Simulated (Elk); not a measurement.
# NbTe (P-6m2) in Elk: equation of state

Aim: energy against volume of NbTe in PBEsol, for its equilibrium volume and stiffness.

Program: Elk 11.2.3 (patched build). These are calculated values, not measurements. Logs are shortened: lines on timing, memory, paths and dates and some standing lists are left out, and cuts for length are marked.

### 1 The crystal as given

The structure is hexagonal, space group P-6m2 (No. 187). The conventional cell has a = 3.703 Å, b = 3.703 Å, c = 3.694 Å, α = 90.00°, β = 90.00°, γ = 120.00°. Te (site symmetry -6m2) has 6 Nb at 2.83 Å as nearest neighbours. Around Nb (site symmetry -6m2) lie 6 Te at 2.83 Å.

The cell comes from a database or a generator and needn't be the stable form of this composition.

### 2 Equation of state, PBEsol, 20.62 Å³/atom (volume scaled by 0.94)

Contents of elk.in:

```
tasks
  0

xctype
  22

rgkmax
  10.0

gmaxvr
  20.0

lmaxapw
  10

lmaxo
  10

nrmtscf
  1.5

nxlo
  2

lorbcnd
  .true.

nempty
  8

epspot
  1e-06

epsengy
  1e-05

maxscl
  120

stype
  3

swidth
  0.001837466

tforce
  .true.

sppath
  './'

avec
  6.85475903962 0.00000000000 0.00000000000
  -3.42737951981 5.93639546522 0.00000000000
  0.00000000000 0.00000000000 6.83853670139

atoms
  2
  'Te.in'
  1
  0.6666666667 0.3333333333 0.0000000000   0.000 0.000 0.000
  'Nb.in'
  1
  0.0000000000 0.0000000000 0.5000000000   0.000 0.000 0.000

ngridk
  8 8 7
```

Contents of Te.in:

```
 'Te'                                       : spsymb
 'tellurium'                                : spname
  -52.0000                                  : spzn
   232600.5708                              : spmass
  0.277350E-06    2.5000    40.9670    600    : rminsp, rmt, rmaxsp, nrmt
  17                                        : nstsp
   1   0   1   2.00000  T                   : nsp, lsp, ksp, occsp, spcore
   2   0   1   2.00000  T
   2   1   1   2.00000  T
   2   1   2   4.00000  T
   3   0   1   2.00000  T
   3   1   1   2.00000  T
   3   1   2   4.00000  T
   3   2   2   4.00000  T
   3   2   3   6.00000  T
   4   0   1   2.00000  T
   4   1   1   2.00000  T
   4   1   2   4.00000  T
   4   2   2   4.00000  F
   4   2   3   6.00000  F
   5   0   1   2.00000  F
   5   1   1   2.00000  F
   5   1   2   2.00000  F
   1                                        : apword
    0.1500   0  F                           : apwe0, apwdm, apwve
   0                                        : nlx
   5                                        : nlorb
   0   2                                    : lorbl, lorbord
    0.1500   0  F                           : lorbe0, lorbdm, lorbve
    0.1500   1  F
   1   2                                    : lorbl, lorbord
    0.1500   0  F                           : lorbe0, lorbdm, lorbve
    0.1500   1  F
   2   2                                    : lorbl, lorbord
    0.1500   0  F                           : lorbe0, lorbdm, lorbve
    0.1500   1  F
   2   2                                    : lorbl, lorbord
    0.1500   0  F                           : lorbe0, lorbdm, lorbve
   -1.5022   0  T
   0   2                                    : lorbl, lorbord
    0.1500   0  F                           : lorbe0, lorbdm, lorbve
   -0.5594   0  T
```

Contents of Nb.in:

```
 'Nb'                                       : spsymb
 'niobium'                                  : spname
  -41.0000                                  : spzn
   169357.9704                              : spmass
  0.312348E-06    2.5000    48.5558    600    : rminsp, rmt, rmaxsp, nrmt
  15                                        : nstsp
   1   0   1   2.00000  T                   : nsp, lsp, ksp, occsp, spcore
   2   0   1   2.00000  T
   2   1   1   2.00000  T
   2   1   2   4.00000  T
   3   0   1   2.00000  T
   3   1   1   2.00000  T
   3   1   2   4.00000  T
   3   2   2   4.00000  T
   3   2   3   6.00000  T
   4   0   1   2.00000  F
   4   1   1   2.00000  F
   4   1   2   4.00000  F
   4   2   2   3.00000  F
   4   2   3   1.00000  F
   5   0   1   1.00000  F
   1                                        : apword
    0.1500   0  F                           : apwe0, apwdm, apwve
   0                                        : nlx
   6                                        : nlorb
   0   2                                    : lorbl, lorbord
    0.1500   0  F                           : lorbe0, lorbdm, lorbve
    0.1500   1  F
   1   2                                    : lorbl, lorbord
    0.1500   0  F                           : lorbe0, lorbdm, lorbve
    0.1500   1  F
   2   2                                    : lorbl, lorbord
    0.1500   0  F                           : lorbe0, lorbdm, lorbve
    0.1500   1  F
   0   2                                    : lorbl, lorbord
    0.1500   0  F                           : lorbe0, lorbdm, lorbve
   -2.1446   0  T
   1   2                                    : lorbl, lorbord
    0.1500   0  F                           : lorbe0, lorbdm, lorbve
   -1.2440   0  T
   2   2                                    : lorbl, lorbord
    0.1500   0  F                           : lorbe0, lorbdm, lorbve
   -0.1141   0  T
```

Potentials or basis: APW+lo converged.

Run with:

```
$ OMP_NUM_THREADS=2 elk
```

INFO.OUT:

```text
┌─────────────────────────┐
│ Elk code version 11.2.3 │
└─────────────────────────┘

All units are atomic (Hartree, Bohr, etc.)

┌─────────────────────────────────────────────────┐
│ Ground-state run starting from atomic densities │
└─────────────────────────────────────────────────┘

Lattice vectors :
   6.854759040       0.000000000       0.000000000
  -3.427379520       5.936395465       0.000000000
   0.000000000       0.000000000       6.838536701

Reciprocal lattice vectors :
  0.9166165099      0.5292087887      -0.000000000
   0.000000000       1.058417577       0.000000000
   0.000000000      -0.000000000      0.9187909024

Unit cell volume      :    278.2775683
Brillouin zone volume :   0.8913769621

Muffin-tin inner radius fraction :   0.1000000000E-01

Nuclei treated as point charges

Species : 1 (Te)
 parameters loaded from : Te.in
 name : tellurium
 nuclear charge    :   -52.00000000
 electronic charge :    52.00000000
 atomic mass :    232600.5708
 muffin-tin radius :    2.500000000
 number of radial points in muffin-tin :    897
 inner part over the whole radius :   0.9872005277E-02
 number on inner part of muffin-tin    :    645
 approximate nuclear radius :   0.8944870508E-04
 number of mesh points to nuclear radius :    338
 atomic positions (lattice), magnetic fields (Cartesian) :
  1 :   0.00000000  0.00000000  0.00000000    0.00000000  0.00000000  0.00000000

Species : 2 (Nb)
 parameters loaded from : Nb.in
 name : niobium
 nuclear charge    :   -41.00000000
 electronic charge :    41.00000000
 atomic mass :    169357.9704
 muffin-tin radius :    2.500000000
 number of radial points in muffin-tin :    897
 inner part over the whole radius :   0.9842799378E-02
 number on inner part of muffin-tin    :    643
 approximate nuclear radius :   0.8268951942E-04
 number of mesh points to nuclear radius :    330
 atomic positions (lattice), magnetic fields (Cartesian) :
  1 :   0.33333333  0.66666667  0.50000000    0.00000000  0.00000000  0.00000000

Total number of atoms per unit cell :    2
Total muffin-tin volume :    130.8996939
 ratio of muffin-tin to unit cell volume :   0.4703925462

Spin treatment :
 spin-unpolarised

Number of Bravais lattice symmetries :   24
Number of crystal symmetries         :   12
Crystal has no inversion symmetry
[... 91 lines left out ...]
 interstitial                :    4.242501976
 muffin-tins (core leakage)
  species : 1 (Te)
   atom 1                    :    49.99557018     (  0.7517121822E-03)
  species : 2 (Nb)
   atom 1                    :    38.76192784     (  0.1005516719E-05)
 total in muffin-tins        :    88.75749802
 total calculated charge     :    92.99924427
 total charge                :    93.00000000
 error                       :   0.7557305315E-03

┌─────────────────┐
│ Loop number : 2 │
└─────────────────┘

Energies :
 Fermi                       :     0.28400855838329
 sum of occupied eigenvalues :     -6392.9288073854
 electron kinetic            :      11131.919895346
 core electron kinetic       :      10885.405406434
 Coulomb                     :     -21455.169684322
 Coulomb potential           :     -17136.614063896
 nuclear-nuclear             :     -1193.3739580300
 electron-nuclear            :     -23412.411550879
 Madelung                    :     -12886.862652374
 xc potential                :     -388.23463883587
 exchange                    :     -284.51369164892
 correlation                 :     -5.6178604317500
 electron entropic           :    -0.43908960314101E-03
 total energy                :     -10613.381780146
[... 9 lines left out ...]
Charges :
 core                        :    64.00000000
 valence                     :    29.00000000
 interstitial                :    4.239032362
 muffin-tins (core leakage)
  species : 1 (Te)
   atom 1                    :    49.99204094     (  0.7513809404E-03)
  species : 2 (Nb)
   atom 1                    :    38.76892670     (  0.1002296049E-05)
 total in muffin-tins        :    88.76096764
 total calculated charge     :    92.99924461
 total charge                :    93.00000000
 error                       :   0.7553903041E-03

RMS change in Kohn-Sham potential (target) :   0.8863500884E-01 (  0.1000000000E-05)
Absolute change in total energy (target)   :   0.7435679908E-01 (  0.1000000000E-04)

[... 14 loops left out; their totals and residuals stand in TOTENERGY.OUT and RMSDVS.OUT ...]

┌──────────────────┐
│ Loop number : 17 │
└──────────────────┘

Energies :
 Fermi                       :     0.44766109061915
 sum of occupied eigenvalues :     -6379.7462853170
 electron kinetic            :      11135.944625531
 core electron kinetic       :      10885.736066887
 Coulomb                     :     -21458.025255412
 Coulomb potential           :     -17134.058615385
 nuclear-nuclear             :     -1193.3739580300
 electron-nuclear            :     -23420.502283869
 Madelung                    :     -12890.995947719
 xc potential                :     -381.63229546261
 exchange                    :     -284.72674438730
 correlation                 :     -5.6188714251869
 electron entropic           :    -0.38290396023661E-03
 total energy                :     -10612.426628597
[... 9 lines left out ...]
Charges :
 core                        :    64.00000000
 valence                     :    29.00000000
 interstitial                :    4.056987275
 muffin-tins (core leakage)
  species : 1 (Te)
   atom 1                    :    49.90726947     (  0.7196999460E-03)
  species : 2 (Nb)
   atom 1                    :    39.03574325     (  0.8910767555E-06)
 total in muffin-tins        :    88.94301272
 total calculated charge     :    92.99927700
 total charge                :    93.00000000
 error                       :   0.7229970488E-03

RMS change in Kohn-Sham potential (target) :   0.5366640958E-08 (  0.1000000000E-05)
Absolute change in total energy (target)   :   0.5246072760E-05 (  0.1000000000E-04)

Convergence targets achieved

┌──────────────────┐
│ Loop number : 18 │
└──────────────────┘

Energies :
 Fermi                       :     0.44766109525654
 sum of occupied eigenvalues :     -6379.7462849334
 electron kinetic            :      11135.944625810
 core electron kinetic       :      10885.736067108
 Coulomb                     :     -21458.025255496
 Coulomb potential           :     -17134.058615419
 nuclear-nuclear             :     -1193.3739580300
 electron-nuclear            :     -23420.502283989
 Madelung                    :     -12890.995947787
 xc potential                :     -381.63229532455
 exchange                    :     -284.72674438921
 correlation                 :     -5.6188714252330
 electron entropic           :    -0.38290395987231E-03
 total energy                :     -10612.426628405
[... 9 lines left out ...]
Charges :
 core                        :    64.00000000
 valence                     :    29.00000000
 interstitial                :    4.056987277
 muffin-tins (core leakage)
  species : 1 (Te)
   atom 1                    :    49.90726947     (  0.7196999491E-03)
  species : 2 (Nb)
   atom 1                    :    39.03574325     (  0.8910741549E-06)
 total in muffin-tins        :    88.94301272
 total calculated charge     :    92.99927700
 total charge                :    93.00000000
 error                       :   0.7229970493E-03

┌──────────────────────────────┐
│ Self-consistent loop stopped │
└──────────────────────────────┘

Warning : core states of species 1 leak from the muffin-tin :   0.7196999491E-03

Wrote STATE.OUT

Warning : forces can be off the total's slope at a low rgkmax or by a GGA

Forces :
 species :    1 (Te)
  atom :    1
   Hellmann-Feynman          :    -0.00000000   -0.00000000    0.00000000
   IBS                       :     0.00000000    0.00000000    0.00000000
   total force               :    -0.00000000   -0.00000000    0.00000000
   total magnitude           :     0.00000000
 species :    2 (Nb)
  atom :    1
   Hellmann-Feynman          :    -0.00000000    0.00000000    0.00000000
   IBS                       :     0.00000000    0.00000000    0.00000000
   total force               :     0.00000000    0.00000000    0.00000000
   total magnitude           :     0.00000000
```

Run time: 3.3 min. Hardware: 2 threads of Arm Neoverse V1, shared host; peak memory 0.24 GiB.

Results:

```
Free energy                          : -288778.8400 eV
Band gap on the k mesh               : none (metal or under the smearing width)
Density of states at the Fermi level : 1.28 states/eV per cell
```

Caveat: some core charge leaks from the spheres.

### 3 Equation of state, PBEsol, 21.06 Å³/atom (volume scaled by 0.96)

Edit elk.in of step 2 so:

```diff
@@ -52,5 +52,5 @@
 avec
-  6.85475903962 0.00000000000 0.00000000000
-  -3.42737951981 5.93639546522 0.00000000000
-  0.00000000000 0.00000000000 6.83853670139
+  6.90303358126 0.00000000000 0.00000000000
+  -3.45151679053 5.97820244451 0.00000000000
+  0.00000000000 0.00000000000 6.88669699718
```

Te.in is that of step 2.

Nb.in is that of step 2.

Potentials or basis: APW+lo converged.

Run with:

```
$ OMP_NUM_THREADS=2 elk
```

Wall time 3.3 min (2 threads of Arm Neoverse V1, shared host); peak memory 0.24 GiB.

It converged, with:

```yaml
Free_energy: -288778.8470 eV
Band_gap_on_the_k_mesh: none (metal or under the smearing width)
Density_of_states_at_the_Fermi_level: 1.32 states/eV per cell
```

Caveat: some core charge leaks from the spheres.

### 4 Equation of state, PBEsol, 21.50 Å³/atom (volume scaled by 0.98)

Edit elk.in of step 3 so:

```diff
@@ -52,5 +52,5 @@
 avec
-  6.90303358126 0.00000000000 0.00000000000
-  -3.45151679053 5.97820244451 0.00000000000
-  0.00000000000 0.00000000000 6.88669699718
+  6.95064221383 0.00000000000 0.00000000000
+  -3.47532110682 6.01943272985 0.00000000000
+  0.00000000000 0.00000000000 6.93419296012
```

Te.in is that of step 3.

Nb.in is that of step 3.

Run with:

```
$ OMP_NUM_THREADS=2 elk
```

Wall time 3.3 min (2 threads of Arm Neoverse V1, shared host); peak memory 0.24 GiB.

Results (log left out):

| Item | Value |
| --- | --- |
| Free energy | -288778.8385 eV |
| Band gap on the k mesh | none (metal or under the smearing width) |
| Density of states at the Fermi level | 1.35 states/eV per cell |

Caveat: some core charge leaks from the spheres.

### 5 Equation of state, PBEsol, 22.37 Å³/atom (volume scaled by 1.02)

Edit elk.in of step 4 so:

```diff
@@ -52,5 +52,5 @@
 avec
-  6.95064221383 0.00000000000 0.00000000000
-  -3.47532110682 6.01943272985 0.00000000000
-  0.00000000000 0.00000000000 6.93419296012
+  7.04395055891 0.00000000000 0.00000000000
+  -3.52197527936 6.10024012711 0.00000000000
+  0.00000000000 0.00000000000 7.02728048352
```

Te.in is that of step 4.

Nb.in is that of step 4.

Potentials or basis: APW+lo converged.

Run with:

```
$ OMP_NUM_THREADS=2 elk
```

INFO.OUT:

```text
┌─────────────────────────┐
│ Elk code version 11.2.3 │
└─────────────────────────┘

All units are atomic (Hartree, Bohr, etc.)

┌─────────────────────────────────────────────────┐
│ Ground-state run starting from atomic densities │
└─────────────────────────────────────────────────┘

Lattice vectors :
   7.043950559       0.000000000       0.000000000
  -3.521975279       6.100240127       0.000000000
   0.000000000       0.000000000       7.027280484

Reciprocal lattice vectors :
  0.8919973607      0.5149949163      -0.000000000
   0.000000000       1.029989833       0.000000000
   0.000000000      -0.000000000      0.8941133518

Unit cell volume      :    301.9607656
Brillouin zone volume :   0.8214650434

Muffin-tin inner radius fraction :   0.1000000000E-01

[... 246 lines left out ...]
 core electron kinetic       :      10885.829313195
 Coulomb                     :     -21457.807197042
 Coulomb potential           :     -17138.054243798
 nuclear-nuclear             :     -1161.3214570592
 electron-nuclear            :     -23478.221502112
 Madelung                    :     -12888.780075143
 xc potential                :     -381.52186790862
 exchange                    :     -284.65650911311
 correlation                 :     -5.6064064599115
 electron entropic           :    -0.43442488737825E-03
 total energy                :     -10612.424498969
[... 9 lines left out ...]
Charges :
 core                        :    64.00000000
 valence                     :    29.00000000
 interstitial                :    4.284649072
 muffin-tins (core leakage)
  species : 1 (Te)
   atom 1                    :    49.81342297     (  0.7123353657E-03)
  species : 2 (Nb)
   atom 1                    :    38.90192796     (  0.8664139628E-06)
 total in muffin-tins        :    88.71535093
 total calculated charge     :    92.99928457
 total charge                :    93.00000000
 error                       :   0.7154275391E-03

┌──────────────────────────────┐
│ Self-consistent loop stopped │
└──────────────────────────────┘

Warning : core states of species 1 leak from the muffin-tin :   0.7123353657E-03

Wrote STATE.OUT

Warning : forces can be off the total's slope at a low rgkmax or by a GGA

Forces :
 species :    1 (Te)
  atom :    1
   Hellmann-Feynman          :     0.00000000   -0.00000000    0.00000000
   IBS                       :    -0.00000000    0.00000000    0.00000000
   total force               :     0.00000000   -0.00000000    0.00000000
   total magnitude           :     0.00000000
 species :    2 (Nb)
  atom :    1
   Hellmann-Feynman          :    -0.00000000   -0.00000000    0.00000000
   IBS                       :     0.00000000    0.00000000    0.00000000
   total force               :     0.00000000    0.00000000    0.00000000
   total magnitude           :     0.00000000
```

Run time: 3.5 min. Hardware: 2 threads of Arm Neoverse V1, shared host; peak memory 0.25 GiB.

Results:

| Quantity | Value |
| --- | --- |
| Free energy | -288778.7820 eV |
| Band gap on the k mesh | none (metal or under the smearing width) |
| Density of states at the Fermi level | 1.43 states/eV per cell |

Caveat: some core charge leaks from the spheres.

### 6 Equation of state, PBEsol, 22.81 Å³/atom (volume scaled by 1.04)

Edit elk.in of step 5 so:

```diff
@@ -52,5 +52,5 @@
 avec
-  7.04395055891 0.00000000000 0.00000000000
-  -3.52197527936 6.10024012711 0.00000000000
-  0.00000000000 0.00000000000 7.02728048352
+  7.08969177924 0.00000000000 0.00000000000
+  -3.54484588953 6.13985318596 0.00000000000
+  0.00000000000 0.00000000000 7.07291345354
```

Te.in is that of step 5.

Nb.in is that of step 5.

Potentials or basis: APW+lo converged.

Run with:

```
$ OMP_NUM_THREADS=2 elk
```

Run time: 3.6 min. Hardware: 2 threads of Arm Neoverse V1, shared host; peak memory 0.26 GiB.

The run converged. Its results:

```
Free energy                          : -288778.7369 eV
Band gap on the k mesh               : none (metal or under the smearing width)
Density of states at the Fermi level : 1.47 states/eV per cell
```

Caveat: some core charge leaks from the spheres.

### 7 Equation of state, PBEsol, 23.25 Å³/atom (volume scaled by 1.06)

Edit elk.in of step 6 so:

```diff
@@ -52,5 +52,5 @@
 avec
-  7.08969177924 0.00000000000 0.00000000000
-  -3.54484588953 6.13985318596 0.00000000000
-  0.00000000000 0.00000000000 7.07291345354
+  7.13485026926 0.00000000000 0.00000000000
+  -3.56742513454 6.17896158552 0.00000000000
+  0.00000000000 0.00000000000 7.11796507237
```

Te.in is that of step 6.

Nb.in is that of step 6.

Run with:

```
$ OMP_NUM_THREADS=2 elk
```

Wall time 3.7 min (2 threads of Arm Neoverse V1, shared host); peak memory 0.26 GiB.

It converged, with:

```
Free energy                          : -288778.6821 eV
Band gap on the k mesh               : none (metal or under the smearing width)
Density of states at the Fermi level : 1.51 states/eV per cell
```

Caveat: some core charge leaks from the spheres.

### 8 Equation of state, PBEsol

Potentials or basis: APW+lo converged.

This step only gathers the single runs of the series.

What came out:

```yaml
Equilibrium_volume: 21.03 Å³/atom
Bulk_modulus_at_fixed_shape_and_positions: 136 GPa
Pressure_derivative_of_the_bulk_modulus: 4.7
```

Energy against volume, from the lowest point:
```csv
volume (Å³/atom),energy (meV/atom)
20.618,3.49
21.057,0.00
21.496,4.22
21.934,15.29
22.373,32.46
22.812,55.05
23.250,82.43
```

Caveat: the cell was scaled at fixed shape and fractional positions, which overstates the stiffness of a crystal with free parameters, most of all of layers and chains. The run has no spin-orbit coupling, so splittings on Te are missing.
